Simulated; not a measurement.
# Ga³⁺ in [Ar] 3d10: an all-electron calculation

Wanted: eigenvalues, radial structure and energy terms of the gallium ion Ga3+.

Method: Dirac Kohn-Sham, exchange-only PBE, spin-unpolarised, spherical densities, point nucleus. Code: a radial shooting solver on a logarithmic mesh, Libxc functionals.

## (1) The system

```
element       : gallium (Z = 31)
charge        : +3
electrons     : 28
configuration : [Ar] 3d10
```

The outer shells:

Ga³⁺
```
[Ar] core
3d [↑↓][↑↓][↑↓][↑↓][↑↓]
```

## (2) The run

Settings of this run:

```text
Z 31
configuration [Ar] 3d10 4s0 4p0 4d0 4f0
relativity Dirac
functional pbe,
spin unpolarised
j_filling average
nucleus point
c 137.035999084
```

The run is started by

```
$ python run_ks.py task.json out
```

The same process makes all the runs of this session.

Q: Predict the outcome of this run.

**Answer**, as computed:

| quantity | value |
| --- | --- |
| total energy | -1940.50220 hartree |
| exchange-correlation share of it | 3.78 % |
| −T/E | 1.0205 |
| highest occupied level | 3d5/2, -51.054 eV |
| most extended occupied level | 3d5/2, <r> = 0.793 bohr |
| radius at density 0.001 e/bohr³ | 2.61 bohr |
| maxima of the radial density | 3 |
| ionisation energy, NIST | 63.24 (exp.) eV |

**Reading.** The radial density shows 3 maxima for 3 occupied principal shells. Relativity lifts −T/E to 1.021. The top level binds by 51.054 eV, 81 % of the NIST ionisation energy of 63.24 eV; the potential of a semilocal functional falls off too fast, so its top eigenvalue is too shallow. 

**Sources of the measured values.**

NIST reports: ionisation energy of Ga³⁺ 63.241 ± 0.009 eV.

Time and hardware: the run behind this took 0.15 s on one thread of Arm Neoverse N1. The host was shared with other jobs.
